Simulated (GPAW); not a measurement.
The system is GaGe3.

```
Ge Ga
1.0
     0.00000    3.38717    3.38717
     3.38717    0.00000    3.38717
     3.38717    3.38717    0.00000
Ge Ga
3 1
Direct
  0.50000 0.50000 0.50000
  0.75000 0.75000 0.75000
  0.25000 0.25000 0.25000
  0.00000 0.00000 0.00000
```

The cell comes from a database or a generator and needn't be the stable form of this composition.

* Program: GPAW 26.7.0
* Task: relaxation of cell and atoms
* Functional: PBEsol
* Dispersion: D3
* Potentials or basis: PAW data sets generated in the run's folder for this functional
* Cutoff: 600 eV
* Basis: pw
* k mesh: 7 × 7 × 7
* Occupations: fermi-dirac, width 0.05 eV
* Spin: no spin polarisation

At the start: pressure -5.5 GPa; volume 19.43 Å³/atom.

Task: Where does the relaxation end?

Result: Over 4 steps the energy falls by 29.3 meV/atom and the volume is 17.88 Å³/atom (-8.0 %); space group Fm-3m (No. 225, to 0.05 Å).

The path:
| step | energy change (eV) | largest force (eV/Å) | pressure (GPa) | volume (Å³) |
| --- | --- | --- | --- | --- |
| 1 | 0.0000 | 0.0000 | -5.53 | 77.72 |
| 2 | -0.0186 | 0.0000 | -5.16 | 77.16 |
| 3 | -0.1144 | 0.0000 | 0.97 | 70.61 |
| 4 | -0.1173 | 0.0000 | -0.11 | 71.54 |

Final structure:
```xyz
4
Lattice="0.0000 3.2949 3.2949 3.2949 0.0000 3.2949 3.2949 3.2949 0.0000" Properties=species:S:1:pos:R:3 pbc="T T T"
Ge    3.2949    3.2949    3.2949
Ge    4.9423    4.9423    4.9423
Ge    1.6474    1.6474    1.6474
Ga    0.0000    0.0000    0.0000
```

Caveat: the real-space grid changes only in steps as the cell moves; pairwise dispersion overbinds metals, which lowers pressure and volume.

Timing: the PBEsol+D3 cell relaxation behind this (4 atoms in its input) took 2 min (wall time) on one thread of Arm Neoverse N1. The host was shared with other jobs, which can slow a run.
